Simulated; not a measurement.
Here is a calculation.

input.yaml

```yaml
crystal:
  lattice:
    - [3.216424871, 0.0, 0.0]
    - [0.0, 3.216424871, 0.0]
    - [0.0, 0.0, 3.216424871]
  atoms:
    - { symbol: In, position: [0.5, 0.5, 0.5] }
    - { symbol: Ag, position: [0.0, 0.0, 0.0] }
hamiltonian:
  xc: r2scanh
  pseudopotentials: { kind: paw }
  dispersion: d3bj
kpoints:
  mp_grid: { grid: [4, 4, 4] }
scf:
  occupations: { method: methfessel_paxton, width: 0.1 }
output:
  forces: true
  stress: true
  eigenvalues: true
```

Potentials or basis: built-in PAW.

Launch:

```bash
$ dft run input.yaml --threads 2 --pin off --max-ram 5632MiB --backend cpu --events-out ev --progress --plain --runs-dir out
```

**Question.** Estimate the band gap on the k mesh.

**Answer.** None (metal or under the smearing width).

**Question.** What does it give for the pressure?

**Answer.** 23.5 GPa.

Caveat: the k mesh is coarse (spacing up to 0.49 Å⁻¹), so the values aren't converged, least of all with exact exchange; so large a pressure means that the cell lies far from this level's equilibrium, or that cutoff or potentials fall short; pairwise dispersion overbinds metals, which lowers pressure and volume; the PAW data sets come from PBE, with cores solved anew for the run's functional, which leaves a small shift of forces and pressure; the dispersion damping was fitted for another functional or another form of the correction; the thresholds are loose for stress.

The r2SCANh+D3(BJ) single point behind this (2 atoms in its input) needed 12 s on 2 threads of Arm Neoverse V1, with a peak memory of 0.75 GiB. The host was shared with other jobs. The program was a development build.
